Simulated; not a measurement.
**SnPt: response to strain**

Aim: deform SnPt (equal xy, yz and zx engineering shear strains of +2 %) and compute stress, forces and field gradients with LAPW, PAW and all-electron datasets made for the crystal.

Program: an electronic-structure code. Level of theory: DFT PBEsol, scalar-relativistic. These are calculated values, not measurements.

### 1 The system as given

Symmetry: P6_3/mmc, No. 194, hexagonal system. Conventional cell: a = 4.101 Å, b = 4.101 Å, c = 5.441 Å, α = 90.00°, β = 90.00°, γ = 120.00°. Sn (site symmetry -6m2) has 6 Pt at 2.73 Å in its first shell of neighbours. Pt (site symmetry -3m) is surrounded by 2 Pt at 2.72 Å and 6 Sn at 2.73 Å.

Coordinates:

```cif
data_structure
_symmetry_space_group_name_H-M 'P 1'
_symmetry_Int_Tables_number 1
_cell_length_a 4.1014
_cell_length_b 4.1014
_cell_length_c 5.4405
_cell_angle_alpha 90.000
_cell_angle_beta 90.000
_cell_angle_gamma 120.000
_cell_volume 79.26
loop_
_atom_site_label
_atom_site_type_symbol
_atom_site_fract_x
_atom_site_fract_y
_atom_site_fract_z
_atom_site_occupancy
Sn1 Sn 0.33333 0.66667 0.25000 1
Sn2 Sn 0.66667 0.33333 0.75000 1
Pt1 Pt 0.00000 0.00000 0.00000 1
Pt2 Pt 0.00000 0.00000 0.50000 1
```

Atoms are numbered in the order of the input: Sn1, Sn2, Pt3, Pt4.

### 2 After the deformation

Space group P6_3/mmc before, P-1 after.

### 3 Full-potential LAPW

input.yaml

```yaml
crystal:
  lattice:
    - [4.1014014761, 0.0410140148, 0.0410140148]
    - [-2.0151815594, 3.531410862, 0.0150121713]
    - [0.054405, 0.054405, 5.4405]
  atoms:
    - { symbol: Sn, position: [0.3333333333, 0.6666666667, 0.25] }
    - { symbol: Sn, position: [0.6666666667, 0.3333333333, 0.75] }
    - { symbol: Pt, position: [0.0, 0.0, 0.0] }
    - { symbol: Pt, position: [0.0, 0.0, 0.5] }
kpoints:
  mp_grid: { grid: [9, 9, 6] }
  band_path:
    path:
      - [0.0, 0.0, 0.0]
      - [0.0, -0.5, 0.0]
      - [0.0, 0.0, 0.5]
      - [0.0, 0.0, 0.0]
      - [-0.5, 0.0, 0.0]
      - [-0.5, 0.5, -0.5]
      - [0.0, 0.0, 0.0]
      - [-0.5, 0.0, -0.5]
      - [-0.5, 0.5, 0.0]
    npoints: 5
scf:
  occupations: { method: fermi_dirac, width: 0.08 }
hamiltonian:
  xc: pbesol
  pseudopotentials: { kind: all_electron, lapw: { basis_error: 0.0005 } }
output:
  forces: true
  stress: true
  eigenvalues: true
```

On the command line:

```console
dft run input.yaml --threads 1 --pin off --max-ram 4096MiB --backend cpu --events-out ev --progress --plain --runs-dir out
```

Standard output:

```text
LAPW: plane waves up to 8.939 Å⁻¹, error target 5.0e-4 eV per atom; small_component_spin mean_spin; Sn in spheres of 1.345 Å, 22 of its electrons in bands, Dirac shells []; Pt in spheres of 1.359 Å, 42 of its electrons in bands, Dirac shells []
Engine: dft
Pseudopotentials: kind: all_electron
Pseudopotential: Sn, LAPW, valence charge 22, Koelling and Harmon's equation, gaussian nucleus
Pseudopotential: Pt, LAPW, valence charge 42, Koelling and Harmon's equation, gaussian nucleus
Functional definition: PBEsol
  exchange = pbesol_x
  correlation = pbesol_c
Crystal: 4 atoms, lattice volume = 79.233 Å³
Basis set: ecut = 304.452264468416 eV, 959 PW (Γ), exchange–correlation at level 2
Bands: 77, of which v1, the nominal top of the filled ones, is band 64 counted from 1 (63 counted from 0)
Symmetry: 2 space group operations
Space group: P-1 (ITA 2), of the structure as read, at distance tolerance 4.3e-5 Å
k-points: 244 of 486
Non-local potential: Sn, projectors of the file, none
Non-local potential: Pt, projectors of the file, none
Initial density: superposition of atomic densities (chi_scale 0.1, normalization cell, long waves kept (reshape's long-wave potential 0.00 eV rms))
Initial wavefunctions: plane waves of lowest kinetic energy (no species holds an atomic orbital)
Functional: x = pbesol(κ = 0.804, μ = 0.12345679012345678), c = pbesol(β = 0.046)
iter 1 solved again at ethr=2.56e-4 eV; its pass at ethr=1.00e-1 eV (dr2=3.27e-1 eV) is discarded
SCF iter   1: F=—  HF=-1337669.397204 eV  |F-HF|=—  |Δ(HF+E_count)|=         —  Δρ=2.59e-2  dr2=3.29e-1  ethr=2.56e-4  ⟨swp⟩=2.8  Hψ=119982  notcnv=0
preconditioner: auto → LDOS  [metal: Δε(μ)=0.010 eV  Ē_g=18.468 eV  σ=0.080 eV  W_gap=0.03  n_scr=34 (ndim 8)  ℏωp=28.9 eV  f_vac=0.068  D(μ)=1.40/eV (n_scr^D=8)  β→1.0]
SCF iter   2: F=—  HF=-1337669.229139 eV  |F-HF|=—  |Δ(HF+E_count)|=   1.68e-1  Δρ=1.02e-2  dr2=1.20e-1  ethr=2.56e-4  ⟨swp⟩=3.0  Hψ=58903  notcnv=0
iter 3 solved again at ethr=2.75e-6 eV; its pass at ethr=9.38e-5 eV (dr2=3.52e-3 eV) is discarded
SCF iter   3: F=—  HF=-1337668.711735 eV  |F-HF|=—  |Δ(HF+E_count)|=   5.17e-1  Δρ=2.88e-3  dr2=3.52e-3  ethr=2.75e-6  ⟨swp⟩=2.0  Hψ=95396  notcnv=0
SCF iter   4: F=—  HF=-1337668.691707 eV  |F-HF|=—  |Δ(HF+E_count)|=         —  Δρ=1.07e-3  dr2=5.16e-4  ethr=2.75e-6  ⟨swp⟩=2.0  Hψ=53604  notcnv=0
the basis was enlarged: its passes take 1.1 MiB over the memory plan, 1 of 1 planned eigensolver slots
SCF iter   5: F=—  HF=-1337668.691458 eV  |F-HF|=—  |Δ(HF+E_count)|=   2.49e-4  Δρ=2.36e-4  dr2=2.69e-5  ethr=4.03e-7  ⟨swp⟩=2.0  Hψ=53610  notcnv=0
SCF iter   6: F=—  HF=-1337668.691476 eV  |F-HF|=—  |Δ(HF+E_count)|=   1.80e-5  Δρ=4.99e-5  dr2=2.21e-6  ethr=2.11e-8  ⟨swp⟩=2.2  Hψ=53658  notcnv=0
SCF iter   7: F=-1337668.691472 eV  HF=-1337668.691471 eV  |F-HF|=4.52e-8  |Δ(HF+E_count)|=   4.34e-6  Δρ=1.38e-5  dr2=8.05e-8  ethr=1.72e-9  ⟨swp⟩=2.0  Hψ=53607  notcnv=0
SCF 1 converged in 7 iterations: F = -1337668.691472 eV  dr2 = 8.05e-8
NSCF: frozen V_eff on 41 k-points
SCF converged after 7 iterations
Free energy (F): -1337668.691472 eV
Harris-Foulkes:  -1337668.691471 eV  (|F-HF|=4.52e-8)
Internal energy: -1337668.662391 eV  (E = F + TS)
E sigma→0 (E₀):  -1337668.676931 eV
Entropy (-TS):   -0.029081 eV (-7.270 meV/atom)
Fermi energy:    20.404595 eV
--- Per-component energies (eV) ---
  E_band       = -8450.240009
  E_kinetic    = 1490742.879249
  E_xc         = -27955.838652
  E_electrostatic = -2800455.702988  (all electrons and nuclei)
  E_smearing   = -0.029081  (= −TS)
  E_closure    = 0.000000  (closes the sum)
  E_atoms      = -1337643.959137  (free atoms, spherical and without spin; not in F)
  Σ components = -1337668.691472   (vs F -1337668.691472, Δ=0.00e0)
  Basis errors (estimates in eV, not in F): energy 1.7e-4 per atom: plane waves 1.5e-4 (8.1e-5 summed), levels above the bands 2.2e-65, relativity 4.1e-9, radial functions 2.2e-5, core shells 2.0e-7; eigenvalues (radial functions only) 1.0e-6; not estimated: angular momenta, meshes, grids; target (lapw.basis_error) 5.0e-4; muffin-tin radii Sn 1.345 Å, Pt 1.359 Å
--- Forces (eV/Å), atoms counted from 1 ---
  atom   1  Sn     0.18253178    -0.00364095    -0.01549431
  atom   2  Sn    -0.18253178     0.00364095     0.01549431
  atom   3  Pt     0.00000000     0.00000000     0.00000000
  atom   4  Pt     0.00000000     0.00000000     0.00000000
  max |Σ_I F_I| component: 0.00e0 eV/Å
--- Stress (GPa, compression-positive) ---
        2.163723      -1.276221      -1.357055
       -1.276221       2.113088      -1.355824
       -1.357055      -1.355824       1.099714
  P = ⅓ Tr σ = 1.7922 GPa (17.922 kbar)
--- Band table (eV; the first three rows and the last of 244) ---
  k-point 0: bands = ["-282.8672", "-282.8626", "-282.8609", "-282.8596", "-282.8509", "-282.8505", "-282.8171", "-282.8161", "-282.8147", "-282.8119", "-108.8062", "-108.8062", "-78.2846", "-78.2694", "-64.6608", "-64.6600", "-64.6373", "-64.6370", "-64.6356", "-64.6354", "-46.8306", "-46.8274", "-46.8046", "-46.7996", "-46.7968", "-46.7959", "-46.7942", "-46.7938", "-46.7748", "-46.7739", "-46.7727", "-46.7714", "-46.7698", "-46.7694", "-32.7286", "-32.4758", "-32.4695", "-32.4363", "-32.4279", "-32.4080", "-1.0673", "-1.0603", "-1.0132", "-1.0110", "-1.0026", "-0.9925", "-0.9917", "-0.9834", "-0.9647", "-0.9613", "8.9566", "13.9589", "14.1883", "14.6794", "15.0243", "15.0272", "16.1947", "16.2629", "17.1499", "17.1861", "18.4832", "18.4846", "21.6804", "22.1380", "22.2892", "24.2124", "25.2271", "25.6973", "25.7926", "26.4250", "27.0131", "27.2366", "28.9922", "29.5290", "29.5691", "30.8296", "31.7137"]
  k-point 1: bands = ["-282.8672", "-282.8626", "-282.8609", "-282.8596", "-282.8509", "-282.8505", "-282.8171", "-282.8161", "-282.8147", "-282.8119", "-108.8062", "-108.8062", "-78.2836", "-78.2704", "-64.6608", "-64.6601", "-64.6373", "-64.6370", "-64.6356", "-64.6354", "-46.8306", "-46.8274", "-46.8046", "-46.7995", "-46.7968", "-46.7959", "-46.7942", "-46.7938", "-46.7748", "-46.7739", "-46.7727", "-46.7714", "-46.7698", "-46.7694", "-32.7080", "-32.4745", "-32.4681", "-32.4458", "-32.4295", "-32.4209", "-1.0619", "-1.0556", "-1.0138", "-1.0123", "-1.0012", "-0.9923", "-0.9915", "-0.9841", "-0.9695", "-0.9654", "9.1212", "12.6669", "14.8837", "15.1466", "15.1470", "15.4656", "16.2921", "16.3558", "16.9930", "17.0270", "18.1724", "18.1847", "21.2093", "22.5606", "22.7060", "24.3523", "24.6357", "25.6187", "25.6949", "26.8062", "27.0806", "27.2973", "28.5811", "29.0790", "29.1567", "30.1412", "31.7911"]
  k-point 2: bands = ["-282.8672", "-282.8626", "-282.8609", "-282.8596", "-282.8509", "-282.8505", "-282.8171", "-282.8161", "-282.8147", "-282.8119", "-108.8062", "-108.8062", "-78.2810", "-78.2730", "-64.6606", "-64.6602", "-64.6372", "-64.6371", "-64.6356", "-64.6354", "-46.8304", "-46.8275", "-46.8046", "-46.7995", "-46.7968", "-46.7958", "-46.7942", "-46.7939", "-46.7747", "-46.7738", "-46.7727", "-46.7714", "-46.7698", "-46.7695", "-32.6516", "-32.4966", "-32.4716", "-32.4650", "-32.4330", "-32.4307", "-1.0477", "-1.0434", "-1.0176", "-1.0169", "-0.9981", "-0.9919", "-0.9908", "-0.9858", "-0.9803", "-0.9750", "9.6048", "11.4163", "15.4447", "15.4945", "15.5016", "16.3471", "16.5663", "16.5772", "16.5918", "16.6256", "17.5644", "17.5976", "20.7553", "22.8768", "23.4823", "23.6174", "25.2408", "25.3375", "25.5249", "27.1953", "27.2500", "27.4643", "28.0205", "28.2902", "28.3629", "28.4629", "33.2103"]
  k-point 243: bands = ["-282.8672", "-282.8626", "-282.8609", "-282.8596", "-282.8509", "-282.8505", "-282.8171", "-282.8161", "-282.8147", "-282.8119", "-108.8062", "-108.8062", "-78.2836", "-78.2704", "-64.6606", "-64.6603", "-64.6373", "-64.6370", "-64.6356", "-64.6355", "-46.8306", "-46.8274", "-46.8046", "-46.7996", "-46.7968", "-46.7959", "-46.7942", "-46.7938", "-46.7748", "-46.7739", "-46.7727", "-46.7714", "-46.7698", "-46.7694", "-32.7075", "-32.4752", "-32.4703", "-32.4464", "-32.4304", "-32.4220", "-1.0618", "-1.0420", "-1.0289", "-1.0087", "-0.9909", "-0.9861", "-0.9774", "-0.9687", "-0.9672", "-0.9586", "11.0737", "12.2965", "14.0788", "15.1001", "15.2693", "15.6647", "16.6154", "16.8979", "17.2615", "17.5233", "17.9821", "18.0462", "18.4149", "19.6374", "19.8211", "22.4076", "23.6514", "23.8889", "26.2156", "27.1859", "27.6132", "29.5138", "30.0421", "31.7467", "32.5390", "32.8488", "34.1651"]
```

It took 4.4 min on 1 thread of Intel Xeon Platinum 8488C (Sapphire Rapids), shared host; peak memory 3 GiB.

In short: pressure 1.79 GPa; no gap; largest force 0.183 eV/Å.

### 4 PAW on the default files

input.yaml

```yaml
crystal:
  lattice:
    - [4.1014014761, 0.0410140148, 0.0410140148]
    - [-2.0151815594, 3.531410862, 0.0150121713]
    - [0.054405, 0.054405, 5.4405]
  atoms:
    - { symbol: Sn, position: [0.3333333333, 0.6666666667, 0.25] }
    - { symbol: Sn, position: [0.6666666667, 0.3333333333, 0.75] }
    - { symbol: Pt, position: [0.0, 0.0, 0.0] }
    - { symbol: Pt, position: [0.0, 0.0, 0.5] }
kpoints:
  mp_grid: { grid: [9, 9, 6] }
scf:
  occupations: { method: fermi_dirac, width: 0.08 }
hamiltonian:
  xc: pbesol
  pseudopotentials: { kind: paw }
output:
  forces: true
  stress: true
  eigenvalues: true
  efg: { contact_densities: true }
  write_density: true
  write_potential: true
  elf: true
  volumetric_format: npy
```

On the command line:

```console
dft run input.yaml --threads 1 --pin off --max-ram 4096MiB --backend cpu --events-out ev --progress --plain --runs-dir out
```

Standard output:

```text
Sn, Pt: output.efg is read without spin–orbit coupling, which moves field gradients at and beside such atoms by some per cent and up to a factor of two; PAW files take it under magnetization.noncollinear and magnetization.spin_orbit
[... 1 set-up line as earlier in the session ...]
Pseudopotentials: kind: paw
Pseudopotential: Sn, paw, valence charge 14, recommended cutoff 420 eV (normal)
Pseudopotential: Pt, paw, valence charge 18, recommended cutoff 420 eV (normal)
[... 3 set-up lines as earlier in the session ...]
Crystal: 4 atoms, lattice volume = 79.233 Å³
Basis set: ecut = 420 eV, 1547 PW (Γ), exchange–correlation on 60×60×80 points (8 copies of the dense FFT grid, shifted against one another)
Bands: 39, of which v1, the nominal top of the filled ones, is band 32 counted from 1 (31 counted from 0)
[... 2 set-up lines as earlier in the session ...]
k-points: 244 of 486
Non-local potential: Sn, projectors of the file, l = 0: 2, l = 1: 2, l = 2: 2, l = 3: 2
Non-local potential: Pt, projectors of the file, l = 0: 3, l = 1: 2, l = 2: 2, l = 3: 1
PAW form: soft (Blöchl's): semilocal exchange-correlation on the pseudo side does not see the compensation charge
PAW frozen core: Sn, regenerated for the run's functional, and the local potential with it (the file was generated under x = pbe(κ = 0.804, μ = 0.2195149727645171), c = pbe(β = 0.06672455060314922))
PAW frozen core: Pt, regenerated for the run's functional, and the local potential with it (the file was generated under x = pbe(κ = 0.804, μ = 0.2195149727645171), c = pbe(β = 0.06672455060314922))
PAW one-centre angular grid: Sn, 590 points (default); XC on 64 Gauss nodes
PAW one-centre angular grid: Pt, 590 points (default); XC on 64 Gauss nodes
Initial density: superposition of atomic densities (neutral atoms: chi_scale 0, normalization atom), corrected by the library's trained network
Initial wavefunctions: pseudopotential atomic-orbital guess
[... 1 set-up line as earlier in the session ...]
SCF iter   1: F=—  HF=-36669.543155 eV  |F-HF|=—  |Δ(HF+E_count)|=         —  Δρ=5.11e-3  dr2=1.98e-2  ethr=1.77e-3  ⟨swp⟩=6.7  Hψ=38363  notcnv=0  defer=12
preconditioner: auto → LDOS  [metal: Δε(μ)=0.026 eV  Ē_g=15.762 eV  σ=0.080 eV  W_gap=0.08  n_scr=22 (ndim 8)  ℏωp=28.9 eV  f_vac=0.011  D(μ)=1.40/eV (n_scr^D=8)  β→1.0]
SCF iter   2: F=—  HF=-36669.541066 eV  |F-HF|=—  |Δ(HF+E_count)|=   2.09e-3  Δρ=3.53e-3  dr2=9.90e-3  ethr=3.09e-5  ⟨swp⟩=2.1  Hψ=18797  notcnv=0  defer=278
preconditioner: auto → Kerker (q_TF=auto, 2.633 Å⁻¹)  [metal: Δε(μ)=0.023 eV  Ē_g=15.827 eV  σ=0.080 eV  W_gap=0.07  n_scr=22 (ndim 8)  ℏωp=28.9 eV  f_vac=0.009  D(μ)=1.39/eV (n_scr^D=6)  β→0.5]
SCF iter   3: F=—  HF=-36669.537707 eV  |F-HF|=—  |Δ(HF+E_count)|=   3.36e-3  Δρ=6.79e-4  dr2=1.65e-4  ethr=1.55e-5  ⟨swp⟩=2.0  Hψ=15101  notcnv=0  defer=278
SCF iter   4: F=—  HF=-36669.537685 eV  |F-HF|=—  |Δ(HF+E_count)|=   2.27e-5  Δρ=1.14e-4  dr2=9.20e-6  ethr=2.57e-7  ⟨swp⟩=2.3  Hψ=16521  notcnv=0  defer=278
SCF iter   5: F=—  HF=-36669.537686 eV  |F-HF|=—  |Δ(HF+E_count)|=   8.17e-7  Δρ=2.78e-5  dr2=8.25e-7  ethr=1.44e-8  ⟨swp⟩=2.3  Hψ=15969  notcnv=0  defer=278
SCF iter   6: F=—  HF=-36669.537686 eV  |F-HF|=—  |Δ(HF+E_count)|=   4.66e-8  Δρ=1.26e-5  dr2=1.76e-7  ethr=1.56e-10  ⟨swp⟩=13.3  Hψ=69735  notcnv=0
SCF iter   7: F=-36669.537686 eV  HF=-36669.537686 eV  |F-HF|=3.38e-9  |Δ(HF+E_count)|=   1.49e-8  Δρ=4.36e-6  dr2=1.79e-8  ethr=1.56e-10  ⟨swp⟩=8.0  Hψ=55032  notcnv=0
SCF 1 converged in 7 iterations: F = -36669.537686 eV  dr2 = 1.79e-8
SCF converged after 7 iterations
Free energy (F): -36669.537686 eV
Harris-Foulkes:  -36669.537686 eV  (|F-HF|=3.38e-9)
Internal energy: -36669.508589 eV  (E = F + TS)
E sigma→0 (E₀):  -36669.523137 eV
Entropy (-TS):   -0.029096 eV (-7.274 meV/atom)
Fermi energy:    16.288680 eV
--- Per-component energies (eV) ---
  E_band       = -535.793208
  E_kinetic    = 1658.289844
  E_local      = -5448.131317  (includes V_loc(G=0)·N_el)
  E_nonlocal   = 346.063068
  E_hartree    = 2506.619677
  E_xc         = -1280.770877
  E_vxc        = -801.409250  (∫ρ·V_xc dr)
  E_paw        = -26770.433759  (= ΣΔE_a)
  E_vpaw       = -1303.845499  (= ΣTr[D̂ρ^β])
  E_aug_tail   = 0.000385  (compensation charges beyond the density's cutoff)
  E_ewald      = -7682.289253
  E_core_change = 1.143642  (= ΣΔE_core)
  E_smearing   = -0.029096  (= −TS)
  E_closure    = 0.000000  (closes the sum)
  Σ components = -36669.537686   (vs F -36669.537686, Δ=0.00e0)
--- Forces (eV/Å), atoms counted from 1 ---
  atom   1  Sn     0.18313065    -0.00366547    -0.01551017
  atom   2  Sn    -0.18313065     0.00366547     0.01551017
  atom   3  Pt     0.00000000     0.00000000     0.00000000
  atom   4  Pt     0.00000000     0.00000000     0.00000000
  max |Σ_I F_I| component: 0.00e0 eV/Å
--- Stress (GPa, compression-positive) ---
        2.185733      -1.278366      -1.360577
       -1.278366       2.134986      -1.359301
       -1.360577      -1.359301       1.121200
  P = ⅓ Tr σ = 1.8140 GPa (18.140 kbar)
--- PAW observables at the nuclei: V_zz in 10²¹ V/m², potentials from the cell's mean, atoms counted from 1 ---
  atom   1  Sn V_zz =    +7.069638   η = 0.0635   by run symmetry: allowed
            electrostatic potential = -8181.185471 V   contact ρ = 1234563.751482 e/Å³
  atom   2  Sn V_zz =    +7.069638   η = 0.0635   by run symmetry: allowed
            electrostatic potential = -8181.185471 V   contact ρ = 1234563.751482 e/Å³
  atom   3  Pt V_zz =   -16.454869   η = 0.1257   by run symmetry: allowed
            electrostatic potential = -16120.702258 V   contact ρ = 12069401.298503 e/Å³
  atom   4  Pt V_zz =   -16.510581   η = 0.1224   by run symmetry: allowed
            electrostatic potential = -16120.702283 V   contact ρ = 12069402.218621 e/Å³
--- Band table (eV; the first three rows and the last of 244) ---
  k-point 0: bands = ["-82.4053", "-82.3900", "-36.8535", "-36.5976", "-36.5909", "-36.5584", "-36.5482", "-36.5309", "-5.1824", "-5.1752", "-5.1255", "-5.1234", "-5.1187", "-5.1049", "-5.1041", "-5.0995", "-5.0799", "-5.0763", "4.8405", "9.8427", "10.0724", "10.5621", "10.9076", "10.9111", "12.0787", "12.1472", "13.0341", "13.0701", "14.3662", "14.3676", "17.5624", "18.0241", "18.1752", "20.0981", "21.1121", "21.5810", "21.6762", "22.3098", "22.9007"]
  k-point 1: bands = ["-82.4043", "-82.3910", "-36.8329", "-36.5963", "-36.5896", "-36.5697", "-36.5498", "-36.5420", "-5.1770", "-5.1705", "-5.1264", "-5.1248", "-5.1172", "-5.1050", "-5.1041", "-5.0999", "-5.0846", "-5.0802", "5.0051", "8.5509", "10.7664", "11.0300", "11.0309", "11.3494", "12.1761", "12.2402", "12.8772", "12.9109", "14.0557", "14.0680", "17.0923", "18.4465", "18.5917", "20.2370", "20.5211", "21.5027", "21.5787", "22.6918", "22.9676"]
  k-point 2: bands = ["-82.4016", "-82.3937", "-36.7764", "-36.6215", "-36.5935", "-36.5866", "-36.5531", "-36.5505", "-5.1626", "-5.1580", "-5.1308", "-5.1300", "-5.1140", "-5.1062", "-5.1039", "-5.1000", "-5.0947", "-5.0893", "5.4887", "7.3003", "11.3277", "11.3784", "11.3851", "12.2303", "12.4505", "12.4613", "12.4756", "12.5099", "13.4481", "13.4815", "16.6397", "18.7615", "19.3679", "19.5028", "21.1255", "21.2219", "21.4105", "23.0820", "23.1362"]
  k-point 243: bands = ["-82.4042", "-82.3910", "-36.8324", "-36.5970", "-36.5917", "-36.5702", "-36.5506", "-36.5432", "-5.1768", "-5.1563", "-5.1435", "-5.1230", "-5.1043", "-5.0999", "-5.0898", "-5.0833", "-5.0820", "-5.0734", "6.9578", "8.1802", "9.9629", "10.9835", "11.1528", "11.5487", "12.4996", "12.7825", "13.1457", "13.4074", "13.8660", "13.9300", "14.2981", "15.5216", "15.7053", "18.2911", "19.5358", "19.7737", "22.1007", "23.0706", "23.4991"]
```

Wall time 31 s (1 thread of Intel Xeon Platinum 8488C (Sapphire Rapids), shared host); peak memory 0.83 GiB.

Read from it: pressure 1.81 GPa; no gap; largest force 0.184 eV/Å; Vzz Sn1 7.07 (η = 0.06), Pt3 -16.45 (η = 0.13), Pt4 -16.51 (η = 0.12) (10²¹ V/m²).

Density in a lattice plane of the grid's cell (edges 4.10 and 5.44 Å, at 0.000 of the third edge), which holds Pt.

Ten even steps from ' ' (0.13 e/Å³) to '@' (12.02 e/Å³):
```
%%##++::                      ::++##
====::..                      ..::==
....                              ..
                                    
                                    
                                    
....                              ..
====::..                      ..::==
%%##++::                      ::++##
@@@@**--..                  ..--**@@
%%##++::                      ::++##
====::..                      ..::==
....                              ..
                                    
                                    
                                    
....                              ..
====::..                      ..::==
%%##++::                      ::++##
@@@@**--..                  ..--**@@
```
Columns run along the first of these edges and rows up along the second, over one cell in 18 and 20 even steps from the bottom left corner. Atoms in the plane (fractional): Pt at (0.00, 0.00), Pt at (1.00, 0.50).

ELF in the same plane.

Values, 12 rows by 10 columns:
```
0.66 0.61 0.40 0.33 0.30 0.27 0.29 0.32 0.39 0.60
0.34 0.31 0.30 0.34 0.30 0.27 0.29 0.33 0.30 0.30
0.34 0.32 0.32 0.34 0.28 0.26 0.28 0.34 0.33 0.32
0.34 0.30 0.29 0.32 0.29 0.27 0.30 0.34 0.30 0.31
0.66 0.60 0.39 0.32 0.28 0.26 0.30 0.32 0.40 0.61
0.67 0.66 0.47 0.31 0.27 0.22 0.27 0.31 0.47 0.66
0.66 0.61 0.40 0.32 0.30 0.26 0.28 0.32 0.39 0.60
0.34 0.31 0.30 0.34 0.30 0.27 0.29 0.32 0.29 0.30
0.34 0.32 0.33 0.34 0.28 0.26 0.28 0.34 0.32 0.32
0.34 0.30 0.30 0.33 0.29 0.27 0.30 0.34 0.30 0.31
0.66 0.60 0.39 0.32 0.29 0.27 0.30 0.33 0.40 0.61
0.67 0.66 0.46 0.31 0.28 0.24 0.28 0.31 0.46 0.66
```
Columns run along the first of these edges and rows up along the second, over one cell in 10 and 12 even steps from the bottom left corner. Atoms in the plane (fractional): Pt at (0.00, 0.00), Pt at (1.00, 0.50).

Both are smooth fields of the valence electrons: close to the nuclei they are not physical.

[end of part 1 of 2]
